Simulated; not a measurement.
# BN: relaxation and set-up runs, part 2 of 3

Aim: relax BN, then run the references that a scan would need.

DFT PBE+D3(BJ), scalar-relativistic, plane waves, PAW. Earlier steps stand in the parts before.

## 3. Relaxing cell and atoms

Contents of input.yaml:

```yaml
crystal:
  lattice:
    - [1.2511217832, 0.7223354983, 3.3729344033]
    - [-1.2511217832, 0.7223354983, 3.3729344033]
    - [0.0, -1.4446709967, 3.3729344033]
  atoms:
    - { symbol: B, position: [0.9996712, 0.9996712, 0.9996712] }
    - { symbol: "N", position: [0.3327618, 0.3327618, 0.3327618] }
basis:
  ecutwfc: 420
kpoints:
  mp_grid: { grid: [12, 12, 12] }
hamiltonian:
  xc: pbe
  pseudopotentials: { kind: paw, paw: { folder: soft_1 } }
  dispersion: d3bj
scf:
  occupations: { method: gaussian, width: 0.02 }
output:
  forces: true
  stress: true
  eigenvalues: true
  write_density: true
  write_potential: true
  elf: true
  volumetric_format: npy
relax:
  adjacent_minimum: "off"
  f_tol: 0.005
  max_steps: 80
  cell: { stress_tol: 0.05 }
```

Launch:

```bash
> dft run input.yaml --threads 4 --pin off --max-ram 8192MiB --backend cpu --events-out ev --progress --plain --runs-dir out
```

What it wrote:

```text
Warning: RAYON_NUM_THREADS=4 ignored (pool sized by the plan → 4); use --threads N
basis.fft_grid_basis auto: the FFT boxes are laid along the combinations [[1, -1, 0], [0, 1, 0], [0, -1, 1]] of the cell's own vectors, 2.502, 3.669 and 2.502 Å long. The dense box has 18×25×18 points. Along the cell's own vectors, as sized, it would have 25×25×25, 1.93 times as many. Of the 6 symmetry operations that the crystal satisfies within crystal.symmetry.tolerance (time reversal apart; of a slab, those that keep its plane) the dense box along the cell's own vectors carries 6, and the one as laid loses 4 of those. basis.fft_grid_basis: typed keeps the cell's own vectors: state it where this run's energies or levels are differenced outside the engine with another run's, or held beside a run that keeps those vectors. Those combinations have planes normal to reciprocal vector 3, as the cell's own vectors have. Each planar average written beside output.write_density, output.write_potential has a row for each plane of the box: 18. The volumetric files lie along those combinations, not along the cell's own vectors: a cube or XSF file states them, and fields.json those of NumPy files.
Engine: dft, x86_64-unknown-linux-gnu
Pseudopotentials: kind: paw
Pseudopotential: B, paw, valence charge 3, recommended cutoff 420 eV (normal), <dir>
Pseudopotential: N, paw, valence charge 5, recommended cutoff 420 eV (normal), <dir>
Functional definition: PBE
  parameter kappa = 0.804
  parameter beta = 0.06672455060314922
  exchange = pbe_x(kappa = kappa, mu = beta*pi^2/3)
  correlation = pbe_c(beta = beta)
Crystal: 2 atoms, lattice volume = 18.289 Å³
Basis set: ecut = 420 eV, 359 PW (Γ), FFT grids on a1−a2, a2, −a2+a3, exchange–correlation on 36×50×36 points (8 copies of the dense FFT grid, shifted against one another)
Bands: 8, of which v1, the nominal top of the filled ones, is band 4 counted from 1 (3 counted from 0)
Symmetry: 6 space group operations
Space group: R3m (ITA 160), of the structure as read, at distance tolerance 2.6e-5 Å
k-points: 189 of 1728 (time reversal used)
Non-local potential: B, projectors of the file, l = 0: 2, l = 1: 2, l = 2: 1
Non-local potential: N, projectors of the file, l = 0: 2, l = 1: 2, l = 2: 1
PAW form: soft (Blöchl's): semilocal exchange-correlation on the pseudo side does not see the compensation charge
PAW one-centre angular grid: B, 110 points (default); XC on 64 Gauss nodes
PAW one-centre angular grid: N, 110 points (default); XC on 64 Gauss nodes
Initial density: superposition of atomic densities (chi_scale 0.1, normalization cell, long waves kept (reshape's long-wave potential 0.01 eV rms))
Initial wavefunctions: pseudopotential atomic-orbital guess
Functional: x = pbe(κ = 0.804, μ = 0.2195149727645171), c = pbe(β = 0.06672455060314922)
SCF iter   1: F=—  HF=-544.041798 eV  |F-HF|=—  |Δ(HF+E_count)|=         —  Δρ=1.45e-1  dr2=3.83e0  ethr=3.10e-3  ⟨swp⟩=4.7  Hψ=10376  notcnv=0
preconditioner: auto → none  [insulator: Δε(μ)=5.726 eV  Ē_g=19.759 eV  σ=0.020 eV  W_gap=1.00  n_scr=2 (ndim 8)  ℏωp=24.6 eV  f_vac=0.000  D(μ)=0.00/eV (n_scr^D=0)  ε∞_Penn≈2.5]
SCF iter   2: F=—  HF=-542.823791 eV  |F-HF|=—  |Δ(HF+E_count)|=    1.22e0  Δρ=6.98e-2  dr2=4.84e-1  ethr=3.10e-3  ⟨swp⟩=3.0  Hψ=5137  notcnv=0
SCF iter   3: F=—  HF=-542.699846 eV  |F-HF|=—  |Δ(HF+E_count)|=   1.24e-1  Δρ=2.33e-2  dr2=5.70e-2  ethr=3.10e-3  ⟨swp⟩=2.2  Hψ=3428  notcnv=0
SCF iter   4: F=—  HF=-542.693120 eV  |F-HF|=—  |Δ(HF+E_count)|=   6.73e-3  Δρ=8.37e-3  dr2=7.17e-3  ethr=7.12e-4  ⟨swp⟩=2.0  Hψ=2749  notcnv=0
SCF iter   5: F=—  HF=-542.692815 eV  |F-HF|=—  |Δ(HF+E_count)|=   3.05e-4  Δρ=1.28e-3  dr2=1.57e-4  ethr=8.96e-5  ⟨swp⟩=3.1  Hψ=3156  notcnv=0
SCF iter   6: F=—  HF=-542.692845 eV  |F-HF|=—  |Δ(HF+E_count)|=   3.01e-5  Δρ=1.41e-4  dr2=2.30e-6  ethr=1.97e-6  ⟨swp⟩=2.0  Hψ=2265  notcnv=0
SCF iter   7: F=—  HF=-542.692837 eV  |F-HF|=—  |Δ(HF+E_count)|=   8.08e-6  Δρ=5.84e-6  dr2=3.99e-9  ethr=1.25e-9  ⟨swp⟩=6.6  Hψ=9867  notcnv=0
SCF iter   8: F=-542.692837 eV  HF=-542.692837 eV  |F-HF|=1.04e-10  |Δ(HF+E_count)|=   4.58e-9  Δρ=1.00e-6  dr2=2.03e-10  ethr=4.98e-11  ⟨swp⟩=4.8  Hψ=7136  notcnv=0
SCF 1 converged in 8 iterations: F = -542.692837 eV  dr2 = 2.03e-10
relax step   1: F+E_penalty+E_count = -542.69283668 eV  Δ(F+E_penalty+E_count) = +0.000e0 eV  max|allowed force component| = 3.353e-3 eV/Å  Δτ_max = 0.0000 Å  P = +0.761 GPa  Ω = 18.289 Å³  (8 SCF iters, dr2 threshold 1.00e-7 eV, accepted)
Crystal: 2 atoms, lattice volume = 18.134 Å³
Basis set: ecut = 420 eV, 353 PW (Γ), FFT grids on a1−a2, a2, −a2+a3, exchange–correlation on 36×50×36 points (8 copies of the dense FFT grid, shifted against one another)
Initial density: handed on by an earlier stage of this run
Initial wavefunctions: those handed on with the density
iter 1 solved again at ethr=2.75e-6 eV; its pass at ethr=3.10e-3 eV (dr2=2.20e-4 eV) is discarded
SCF iter   1: F=—  HF=-542.693922 eV  |F-HF|=—  |Δ(HF+E_count)|=         —  Δρ=9.48e-4  dr2=1.78e-4  ethr=2.75e-6  ⟨swp⟩=2.2  Hψ=13882  notcnv=0
preconditioner: auto → none  [insulator: Δε(μ)=4.263 eV  Ē_g=18.597 eV  σ=0.020 eV  W_gap=1.00  n_scr=2 (ndim 8)  ℏωp=24.7 eV  f_vac=0.001  D(μ)=0.00/eV (n_scr^D=0)  ε∞_Penn≈2.8]
SCF iter   2: F=—  HF=-542.693927 eV  |F-HF|=—  |Δ(HF+E_count)|=   5.04e-6  Δρ=5.26e-4  dr2=3.13e-5  ethr=2.23e-6  ⟨swp⟩=2.3  Hψ=2165  notcnv=0
SCF iter   3: F=—  HF=-542.693943 eV  |F-HF|=—  |Δ(HF+E_count)|=   1.57e-5  Δρ=2.28e-4  dr2=8.63e-6  ethr=3.91e-7  ⟨swp⟩=2.8  Hψ=2442  notcnv=0
SCF iter   4: F=-542.693943 eV  HF=-542.693943 eV  |F-HF|=1.51e-7  |Δ(HF+E_count)|=   3.08e-7  Δρ=4.30e-5  dr2=1.49e-7  ethr=2.50e-9  ⟨swp⟩=7.1  Hψ=10061  notcnv=0
SCF 2 converged in 4 iterations: F = -542.693943 eV  dr2 = 1.49e-7
relax step   2: F+E_penalty+E_count = -542.69394285 eV  Δ(F+E_penalty+E_count) = -1.106e-3 eV  max|allowed force component| = 4.886e-3 eV/Å  Δτ_max = 0.0002 Å  P = +0.256 GPa  Ω = 18.134 Å³  energy of the carried Pulay correction = +3.787e-4 eV  (4 SCF iters, dr2 threshold 2.00e-7 eV, accepted)
Crystal: 2 atoms, lattice volume = 17.990 Å³
Basis set: ecut = 420 eV, 347 PW (Γ), FFT grids on a1−a2, a2, −a2+a3, exchange–correlation on 36×50×36 points (8 copies of the dense FFT grid, shifted against one another)
iter 1 solved again at ethr=2.61e-6 eV; its pass at ethr=3.10e-3 eV (dr2=2.09e-4 eV) is discarded
SCF iter   1: F=—  HF=-542.694460 eV  |F-HF|=—  |Δ(HF+E_count)|=         —  Δρ=8.99e-4  dr2=1.72e-4  ethr=2.61e-6  ⟨swp⟩=2.1  Hψ=13826  notcnv=0
preconditioner: auto → none  [insulator: Δε(μ)=4.245 eV  Ē_g=18.613 eV  σ=0.020 eV  W_gap=1.00  n_scr=2 (ndim 8)  ℏωp=24.8 eV  f_vac=0.000  D(μ)=0.00/eV (n_scr^D=0)  ε∞_Penn≈2.8]
SCF iter   2: F=—  HF=-542.694458 eV  |F-HF|=—  |Δ(HF+E_count)|=   2.39e-6  Δρ=4.97e-4  dr2=2.80e-5  ethr=2.15e-6  ⟨swp⟩=2.6  Hψ=2254  notcnv=0
SCF iter   3: F=—  HF=-542.694470 eV  |F-HF|=—  |Δ(HF+E_count)|=   1.21e-5  Δρ=2.04e-4  dr2=6.92e-6  ethr=3.50e-7  ⟨swp⟩=2.7  Hψ=2337  notcnv=0
SCF iter   4: F=-542.694471 eV  HF=-542.694470 eV  |F-HF|=1.56e-7  |Δ(HF+E_count)|=   6.21e-7  Δρ=4.28e-5  dr2=1.47e-7  ethr=2.50e-9  ⟨swp⟩=6.8  Hψ=9881  notcnv=0
SCF 3 converged in 4 iterations: F = -542.694471 eV  dr2 = 1.47e-7
relax step   3: F+E_penalty+E_count = -542.69447060 eV  Δ(F+E_penalty+E_count) = -5.277e-4 eV  max|allowed force component| = 1.978e-3 eV/Å  Δτ_max = 0.0004 Å  P = -0.035 GPa  Ω = 17.990 Å³  energy of the carried Pulay correction = +7.262e-4 eV  (4 SCF iters, dr2 threshold 2.00e-7 eV, accepted)
Crystal: 2 atoms, lattice volume = 17.993 Å³
iter 1 solved again at ethr=1.92e-9 eV; its pass at ethr=3.10e-3 eV (dr2=1.54e-7 eV) is discarded
SCF iter   1: F=—  HF=-542.694471 eV  |F-HF|=—  |Δ(HF+E_count)|=         —  Δρ=3.22e-5  dr2=1.06e-7  ethr=1.92e-9  ⟨swp⟩=2.1  Hψ=13295  notcnv=0
preconditioner: auto → none  [insulator: Δε(μ)=4.244 eV  Ē_g=18.610 eV  σ=0.020 eV  W_gap=1.00  n_scr=2 (ndim 8)  ℏωp=24.8 eV  f_vac=0.001  D(μ)=0.00/eV (n_scr^D=0)  ε∞_Penn≈2.8]
SCF iter   2: F=—  HF=-542.694464 eV  |F-HF|=—  |Δ(HF+E_count)|=   6.68e-6  Δρ=1.39e-5  dr2=1.42e-8  ethr=1.33e-9  ⟨swp⟩=3.0  Hψ=2303  notcnv=0
SCF iter   3: F=-542.694464 eV  HF=-542.694464 eV  |F-HF|=1.58e-9  |Δ(HF+E_count)|=   1.88e-8  Δρ=2.92e-6  dr2=7.22e-10  ethr=9.70e-11  ⟨swp⟩=6.7  Hψ=6303  notcnv=0
SCF 4 converged in 3 iterations: F = -542.694464 eV  dr2 = 7.22e-10
relax step   4: F+E_penalty+E_count = -542.69446414 eV  Δ(F+E_penalty+E_count) = +6.455e-6 eV  max|allowed force component| = 4.672e-4 eV/Å  Δτ_max = 0.0001 Å  P = -0.008 GPa  Ω = 17.993 Å³  energy of the carried Pulay correction = +7.193e-4 eV  (3 SCF iters, dr2 threshold 7.76e-9 eV, accepted)
Initial wavefunctions: pseudopotential atomic-orbital guess (no wavefunctions were taken with the density)
iter 1 solved again at ethr=6.64e-8 eV; its pass at ethr=3.10e-3 eV (dr2=5.31e-6 eV) is discarded
SCF iter   1: F=—  HF=-542.693874 eV  |F-HF|=—  |Δ(HF+E_count)|=         —  Δρ=9.29e-5  dr2=1.80e-7  ethr=6.64e-8  ⟨swp⟩=3.2  Hψ=14709  notcnv=0
SCF iter   2: F=—  HF=-542.693869 eV  |F-HF|=—  |Δ(HF+E_count)|=   5.41e-6  Δρ=4.62e-5  dr2=4.46e-8  ethr=2.26e-9  ⟨swp⟩=2.8  Hψ=2296  notcnv=0
SCF iter   3: F=—  HF=-542.693869 eV  |F-HF|=—  |Δ(HF+E_count)|=   3.18e-7  Δρ=1.19e-5  dr2=1.47e-8  ethr=5.58e-10  ⟨swp⟩=2.1  Hψ=2237  notcnv=0
SCF iter   4: F=—  HF=-542.693869 eV  |F-HF|=—  |Δ(HF+E_count)|=   4.55e-9  Δρ=1.79e-6  dr2=1.43e-10  ethr=1.84e-10  ⟨swp⟩=2.2  Hψ=2144  notcnv=0
SCF iter   5: F=-542.693869 eV  HF=-542.693869 eV  |F-HF|=6.03e-12  |Δ(HF+E_count)|=  5.38e-10  Δρ=1.99e-7  dr2=2.54e-12  ethr=1.00e-12  ⟨swp⟩=5.6  Hψ=5476  notcnv=0
SCF 5 converged in 5 iterations: F = -542.693869 eV  dr2 = 2.54e-12
relax step   5: F+E_penalty+E_count = -542.69386899 eV  Δ(F+E_penalty+E_count) = +5.951e-4 eV  max|allowed force component| = 3.902e-4 eV/Å  Δτ_max = 0.0000 Å  P = -0.073 GPa  Ω = 17.993 Å³  stress off target by 1.41e-1 GPa  SCF on the basis re-selected at this cell (its energy is not comparable with the rows above)  (5 SCF iters)
basis re-selected at this cell: Δ(F+E_penalty+E_count) = +5.951e-4 eV, ΔP = -0.065 GPa vs the last step (what re-selecting the basis moved, of the pressure what is left beyond the Pulay correction that the steps carried, after the strain that the cell walked since its last selection, with what the two solves' SCF thresholds leave and, on support functions, any second-order correction that the steps lacked; it is no measure of the basis error at this ecutwfc). This SCF's stress stands 1.41e-1 GPa from its target on what of the cell is left free (relax.cell.stress_tol is 5.00e-2 GPa) and its largest allowed force component is 3.90e-4 eV/Å (relax.f_tol is 5.00e-3 eV/Å): not within both, so this SCF does not close the relaxation
Crystal: 2 atoms, lattice volume = 17.925 Å³
iter 1 solved again at ethr=8.23e-7 eV; its pass at ethr=3.10e-3 eV (dr2=6.58e-5 eV) is discarded
SCF iter   1: F=—  HF=-542.694073 eV  |F-HF|=—  |Δ(HF+E_count)|=         —  Δρ=4.66e-4  dr2=5.55e-5  ethr=8.23e-7  ⟨swp⟩=2.0  Hψ=13517  notcnv=0
preconditioner: auto → none  [insulator: Δε(μ)=4.240 eV  Ē_g=18.627 eV  σ=0.020 eV  W_gap=1.00  n_scr=2 (ndim 8)  ℏωp=24.8 eV  f_vac=0.000  D(μ)=0.00/eV (n_scr^D=0)  ε∞_Penn≈2.8]
SCF iter   2: F=—  HF=-542.694057 eV  |F-HF|=—  |Δ(HF+E_count)|=   1.60e-5  Δρ=2.38e-4  dr2=7.17e-6  ethr=6.94e-7  ⟨swp⟩=2.5  Hψ=2201  notcnv=0
SCF iter   3: F=—  HF=-542.694057 eV  |F-HF|=—  |Δ(HF+E_count)|=   6.70e-7  Δρ=8.30e-5  dr2=1.23e-6  ethr=8.96e-8  ⟨swp⟩=2.3  Hψ=2152  notcnv=0
SCF iter   4: F=-542.694058 eV  HF=-542.694058 eV  |F-HF|=4.15e-8  |Δ(HF+E_count)|=   3.83e-7  Δρ=2.18e-5  dr2=3.82e-8  ethr=6.22e-10  ⟨swp⟩=6.0  Hψ=8369  notcnv=0
SCF 6 converged in 4 iterations: F = -542.694058 eV  dr2 = 3.82e-8
relax step   6: F+E_penalty+E_count = -542.69405784 eV  Δ(F+E_penalty+E_count) = -1.888e-4 eV  max|allowed force component| = 7.945e-5 eV/Å  Δτ_max = 0.0001 Å  P = +0.022 GPa  Ω = 17.925 Å³  energy of the carried Pulay correction = +1.570e-4 eV  (4 SCF iters, dr2 threshold 4.97e-8 eV, accepted)
iter 1 solved again at ethr=6.33e-8 eV; its pass at ethr=3.10e-3 eV (dr2=5.07e-6 eV) is discarded
SCF iter   1: F=—  HF=-542.693927 eV  |F-HF|=—  |Δ(HF+E_count)|=         —  Δρ=3.02e-5  dr2=5.19e-8  ethr=6.33e-8  ⟨swp⟩=3.3  Hψ=14732  notcnv=0
preconditioner: auto → none  [insulator: Δε(μ)=4.237 eV  Ē_g=18.625 eV  σ=0.020 eV  W_gap=1.00  n_scr=2 (ndim 8)  ℏωp=24.8 eV  f_vac=0.000  D(μ)=0.00/eV (n_scr^D=0)  ε∞_Penn≈2.8]
SCF iter   2: F=—  HF=-542.693921 eV  |F-HF|=—  |Δ(HF+E_count)|=   6.49e-6  Δρ=1.44e-5  dr2=1.26e-8  ethr=6.48e-10  ⟨swp⟩=2.3  Hψ=1959  notcnv=0
SCF iter   3: F=—  HF=-542.693921 eV  |F-HF|=—  |Δ(HF+E_count)|=   2.42e-8  Δρ=4.25e-6  dr2=2.29e-9  ethr=1.58e-10  ⟨swp⟩=2.3  Hψ=2165  notcnv=0
SCF iter   4: F=—  HF=-542.693921 eV  |F-HF|=—  |Δ(HF+E_count)|=  4.04e-10  Δρ=6.18e-7  dr2=4.05e-11  ethr=2.86e-11  ⟨swp⟩=2.6  Hψ=2306  notcnv=0
SCF iter   5: F=-542.693921 eV  HF=-542.693921 eV  |F-HF|=2.27e-12  |Δ(HF+E_count)|=  5.59e-11  Δρ=1.18e-7  dr2=8.36e-13  ethr=1.00e-12  ⟨swp⟩=5.3  Hψ=5351  notcnv=0
SCF 7 converged in 5 iterations: F = -542.693921 eV  dr2 = 8.36e-13
relax step   7: F+E_penalty+E_count = -542.69392093 eV  Δ(F+E_penalty+E_count) = +1.369e-4 eV  max|allowed force component| = 9.518e-5 eV/Å  Δτ_max = 0.0000 Å  P = +0.012 GPa  Ω = 17.925 Å³  stress off target by 3.86e-2 GPa  SCF on the basis re-selected at this cell (its energy is not comparable with the rows above)  (5 SCF iters)
basis re-selected at this cell: Δ(F+E_penalty+E_count) = +1.369e-4 eV, ΔP = -0.011 GPa vs the last step (what re-selecting the basis moved, of the pressure what is left beyond the Pulay correction that the steps carried, after the strain that the cell walked since its last selection, with what the two solves' SCF thresholds leave and, on support functions, any second-order correction that the steps lacked; it is no measure of the basis error at this ecutwfc). This SCF's stress stands 3.86e-2 GPa from its target on what of the cell is left free (relax.cell.stress_tol is 5.00e-2 GPa) and its largest allowed force component is 9.52e-5 eV/Å (relax.f_tol is 5.00e-3 eV/Å): within both
SCF converged after 5 iterations
Free energy (F): -542.693921 eV
Harris-Foulkes:  -542.693921 eV  (|F-HF|=2.27e-12)
Internal energy: -542.693921 eV  (E = F + TS)
E sigma→0 (E₀):  -542.693921 eV
Fermi energy:    6.888711 eV
--- Per-component energies (eV) ---
  E_band       = -18.539473
  E_kinetic    = 181.391381
  E_local      = -326.067045  (includes V_loc(G=0)·N_el)
  E_nonlocal   = 43.094670
  E_hartree    = 110.138848
  E_xc         = -91.992795
  E_vxc        = -113.463993  (∫ρ·V_xc dr)
  E_paw        = -207.023069  (= ΣΔE_a)
  E_vpaw       = -23.773095  (= ΣTr[D̂ρ^β])
  E_aug_tail   = 0.000920  (compensation charges beyond the density's cutoff)
  E_ewald      = -251.952316
  E_disp       = -0.284515  (pairwise vdW)
  E_smearing   = -0.000000  (= −TS)
  E_closure    = -0.000000  (closes the sum)
  Σ components = -542.693921   (vs F -542.693921, Δ=0.00e0)
--- Forces (eV/Å), atoms counted from 1 ---
  atom   1  B     -0.00000000     0.00000000    -0.00009502
  atom   2  N      0.00000000    -0.00000000     0.00009534
  max |Σ_I F_I| component: 3.23e-7 eV/Å
--- Stress (GPa, compression-positive) ---
        0.036610       0.000000       0.000000
        0.000000       0.036610       0.000000
       -0.000000       0.000000      -0.038633
  P = ⅓ Tr σ = 0.0115 GPa (0.115 kbar)
--- Band table (eV; the first three rows and the last of 189) ---
  k-point 0: bands = ["-12.9966", "0.7470", "3.4929", "3.4929", "10.0824", "16.4596", "16.4596", "17.9074"]
  k-point 1: bands = ["-12.8585", "0.8916", "2.9251", "3.2373", "10.3685", "16.3885", "17.0485", "17.4341"]
  k-point 2: bands = ["-12.4521", "1.2994", "1.5225", "2.6141", "11.1135", "16.0970", "16.3330", "18.6499"]
  k-point 188: bands = ["-12.6887", "-1.4306", "3.4713", "3.4713", "15.1309", "16.3750", "16.3750", "17.0725"]
--- Relaxed structure (5 steps of the walk, 5 accepted, 2 SCFs on fresh bases) ---
  F+E_penalty+E_count = -542.69392093 eV   max|allowed force component| = 9.518e-5 eV/Å   (the final SCF, on the basis selected at the relaxed cell)
  cell:  # Å, volume = 17.9254 Å³
    - [1.2526955463608498, 0.7232441108877876, 3.297523889624789]
    - [-1.2526955463608498, 0.7232441108877876, 3.297523889624789]
    - [1.7114384937451273e-34, -1.4464882218244575, 3.2975238896140677]
  atoms:
    - { symbol: B, position: [0.9996953863364781, 0.9996953863364781, 0.9996953863364783] }
    - { symbol: N, position: [0.33273761366352167, 0.33273761366352167, 0.3327376136635217] }
```

Wall time 2.6 s (4 threads of AMD EPYC 9R45 (Zen 5), shared host); peak memory 0.41 GiB.

Relaxation path:

```
step  energy from step 1 (eV/cell)  largest force component (eV/Å)  pressure (GPa)  volume (Å³)
   1                        0.0000                          0.0034            0.76        18.29
   2                       -0.0011                          0.0049            0.26        18.13
   3                       -0.0016                          0.0020           -0.03        17.99
   4                       -0.0016                          0.0005           -0.01        17.99
   5                       -0.0010                          0.0004           -0.07        17.99
   6                       -0.0012                          0.0001            0.02        17.93
   7                       -0.0011                          0.0001            0.01        17.93
```

Step 1 is the start. Steps 5, 7 each repeat the geometry before them on a plane-wave basis chosen anew, so the energy can jump there without any move.

Lengths and angles in the start's conventional setting:

|  | before | after | change |
| --- | --- | --- | --- |
| a (Å) | 2.502 | 2.505 | +0.1 % |
| b (Å) | 2.502 | 2.505 | +0.1 % |
| c (Å) | 10.119 | 9.893 | -2.2 % |
| volume (Å³/atom) | 9.14 | 8.96 | -2.0 % |
| shortest distance (Å) | 1.445 | 1.446 | +0.1 % |
| space group (0.01 Å) | R3m | R3m | same |

Forces and stress were held to the start's 6 operations: a distortion of lower symmetry was not tested.

Axes a, b and c in the maps are those of this run's conventional cell (a, b, c = 2.505, 2.505, 9.893 Å).

Density in a lattice plane of the grid's cell (edges 2.51 and 9.89 Å, at 0.000 of the third edge), which holds B and N.

Values in e/Å³, 12 rows by 6 columns:
```
0.23 0.24 0.24 0.24 0.24 0.24
0.02 0.03 0.03 0.04 0.03 0.03
0.06 0.10 0.23 0.32 0.23 0.10
0.14 0.30 1.00 1.75 0.99 0.30
0.06 0.11 0.24 0.34 0.24 0.11
0.03 0.03 0.03 0.03 0.03 0.03
0.64 0.46 0.24 0.16 0.24 0.46
3.41 2.99 1.02 0.52 1.02 2.98
0.62 0.45 0.23 0.15 0.23 0.45
0.04 0.04 0.03 0.03 0.03 0.04
0.23 0.23 0.23 0.23 0.23 0.23
0.33 0.90 1.01 1.01 1.01 0.90
```
Columns run along the first of these edges and rows up along the second, over one cell in 6 and 12 even steps from the bottom left corner. Atoms in the plane (fractional): B at (1.00, 1.00), N at (0.00, 0.33).

ELF in the same plane.

Ten even steps from '0' (0.01) to '9' (0.92):
```
047674
233333
000000
000100
015751
027972
028982
016861
002320
000000
542024
886268
178387
477377
875257
320002
000000
223332
047674
048784
```
Columns run along the first of these edges and rows up along the second, over one cell in 6 and 20 even steps from the bottom left corner. Atoms in the plane (fractional): B at (1.00, 1.00), N at (0.00, 0.33).

Both are smooth fields of the valence electrons: close to the nuclei they are not physical.

Maxima of ELF outside the ion cores: 0.93 on the B–N line, 0.6 Å from B.

(Part 2 of 3 ends here.)
